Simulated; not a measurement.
# GdIn (P4/mmm): comparison of magnetic orders from a Python script

Which magnetic order of GdIn (P4/mmm) lies lowest among those tried? Aim: a comparison of magnetic orders, for GdIn (P4/mmm), run from a script.

Computed with an electronic-structure code, driven from Python. Level of theory: DFT LDA, plane waves, PAW.

### 1 The structure

The structure is tetragonal, space group P4/mmm (No. 123). Conventional cell: a = 3.830 Å, b = 3.830 Å, c = 3.640 Å, α = 90.00°, β = 90.00°, γ = 90.00°. Gd (site symmetry 4/mmm) has 8 In at 3.26 Å and 2 Gd at 3.64 Å in its first shell of neighbours. Around In (site symmetry 4/mmm) lie 8 Gd at 3.26 Å and 2 In at 3.64 Å.

No structure file is read: the coordinates are typed or built in the script.

### 2 Script

orders_gdin.py

```python
# -*- coding: utf-8 -*-
import dft as az
import numpy as np

config = {
    "k_length": 32,
    "filling": "Fermi-Dirac",
    "width_ev": 0.05,
}


def count_gap(report):
    # lowest empty less highest filled band, counting bands; zero where they overlap
    return max(report.get("gap_by_band_count_ev") or 0.0, 0.0)

CELL = [
    (7.66, 0.0, 0.0),
    (0.0, 3.83, 0.0),
    (0.0, 0.0, 3.64),
]
ATOMS = [
    ("Gd", (0.0, 0.0, 0.0)),
    ("In", (0.25, 0.5, 0.5)),
    ("Gd", (0.5, 0.0, 0.0)),
    ("In", (0.75, 0.5, 0.5)),
]


def magnet(moments):
    crystal = az.Crystal(lattice=az.Lattice.of(CELL))
    for (symbol, position), moment in zip(ATOMS, moments):
        crystal = crystal.atom(symbol, position, moment=moment or None)
    return crystal

orders = {
    "FM": [7, 0, 7, 0],
    "AFM": [7, 0, -7, 0],
}

rows = []
for label, moments in orders.items():
    calc = (
        magnet(moments).calculation()
        .functional(az.Functional.LDA)
        .kpoints(length=config["k_length"])
        .occupations(config["filling"], width=config["width_ev"])
        .spin("collinear")
        .band_table()
    )
    r = calc.run(threads=1, pin="off").report
    rows.append((label, r["free_energy_ev"], r["magnetization_mub"], r["absolute_magnetization_mub"], max(abs(m) for m in r["site_moments_mub"]), count_gap(r)))
    print(label, "site moments:", [round(m, 2) for m in r["site_moments_mub"]])

plain = (
    magnet([0] * len(ATOMS)).calculation()
    .functional(az.Functional.LDA)
    .kpoints(length=config["k_length"])
    .occupations(config["filling"], width=config["width_ev"])
    .band_table()
)
r = plain.run(threads=1, pin="off").report
rows.append(("NM", r["free_energy_ev"], 0.0, 0.0, 0.0, count_gap(r)))

lowest = min(row[1] for row in rows)
rows = [(row[0], 1000 * (row[1] - lowest) / 2, *row[2:]) for row in sorted(rows, key=lambda row: row[1])]
print("         order  meV/magnetic atom         net muB    absolute muB  largest site muB  gap by band count eV")
for row in rows:
    print(f"{str(row[0]):>14s}  {row[1]:17.2f}  {row[2]:14.3f}  {row[3]:14.3f}  {row[4]:16.3f}  {row[5]:20.3f}")
print("lowest of these starts:", rows[0][0])
```

### 3 The input behind the calls

The package turns the script's settings into the engine's input (first run):

```yaml
crystal:
  lattice:
    - [7.66, 0.0, 0.0]
    - [0.0, 3.83, 0.0]
    - [0.0, 0.0, 3.64]
  atoms:
    - { symbol: Gd, position: [0.0, 0.0, 0.0], spin: 7.0 }
    - { symbol: In, position: [0.25, 0.5, 0.5] }
    - { symbol: Gd, position: [0.5, 0.0, 0.0], spin: 7.0 }
    - { symbol: In, position: [0.75, 0.5, 0.5] }
kpoints:
  mp_grid:
    grid: [4, 8, 9]
hamiltonian:
  xc: lda
magnetization:
  spin_polarized: true
scf:
  occupations:
    method: fermi_dirac
    width: 0.05
output:
  eigenvalues: true
```

### 4 Running it

Started as:

```
$ python orders_gdin.py
```

Output:

```text
DeckWarning: basis.ecutwfc = 420 eV, auto-derived from the records' recommended cutoffs: set by Gd (normal level)
FM site moments: [7.01, -0.02, 7.01, -0.02]
AFM site moments: [7.06, -0.0, -7.06, -0.0]
         order  meV/magnetic atom         net muB    absolute muB  largest site muB  gap by band count eV
           AFM               0.00           0.000          14.571             7.056                 0.000
            FM               9.05          14.270          14.382             7.007                 0.000
            NM            6923.80           0.000           0.000             0.000                 0.000
lowest of these starts: AFM
```

(Warnings from the package without file and line.)

It took 2.2 min on 1 thread of Arm Neoverse V1, shared host; peak memory 0.79 GiB.

### 5 Inputs of later runs

The engine's inputs for the other runs:

Run 2, against run 1:

```diff
@@ -9 +9 @@
-    - { symbol: Gd, position: [0.5, 0.0, 0.0], spin: 7.0 }
+    - { symbol: Gd, position: [0.5, 0.0, 0.0], spin: -7.0 }
```

Run 3, against run 1:

```diff
@@ -7 +7 @@
-    - { symbol: Gd, position: [0.0, 0.0, 0.0], spin: 7.0 }
+    - { symbol: Gd, position: [0.0, 0.0, 0.0] }
@@ -9 +9 @@
-    - { symbol: Gd, position: [0.5, 0.0, 0.0], spin: 7.0 }
+    - { symbol: Gd, position: [0.5, 0.0, 0.0] }
@@ -16,2 +15,0 @@
-magnetization:
-  spin_polarized: true
```

### 6 What the script built

Run 3 starts from these 4 atoms:

```xyz
4
Lattice="7.660 0.000 0.000 0.000 3.830 0.000 0.000 0.000 3.640" Properties=species:S:1:pos:R:3 pbc="T T T"
Gd    0.000    0.000    0.000
In    1.915    1.915    1.820
Gd    3.830    0.000    0.000
In    5.745    1.915    1.820
```

### 7 The engine's runs

One row for each of the 3 runs:

```csv
run,order,energy from run 2 (meV/atom),moment (μB/cell),SCF cycles,CPU time (s)
1,FM,4.53,14.27,10,61
2,AFM,0.00,0.00,10,39
3,NM,3461.90,0.00,20,31
```

Energies are free energies F = E - TS of the smeared occupations. 

### 8 What came out

| quantity | value |
| --- | --- |
| runs compared | 3 |
| lowest | run 2 (AFM) |
| next above it by | 4.5 meV/atom |

In order of energy: antiferro- or ferrimagnetic (+0.0 meV an atom, largest site moment 7.06 μB), ferromagnetic (+4.5 meV an atom, largest site moment 7.01 μB) and non-magnetic (+3461.9 meV an atom, largest site moment 0.00 μB). These are the states reached from the starts typed. Caveats:
- Open f shells: without a Hubbard U, without spin-orbit coupling; the state reached hangs on the start and needn't be the lowest.
- Each row is the state reached from that start at the given structure, not necessarily the lowest of its order; other orders weren't tried.
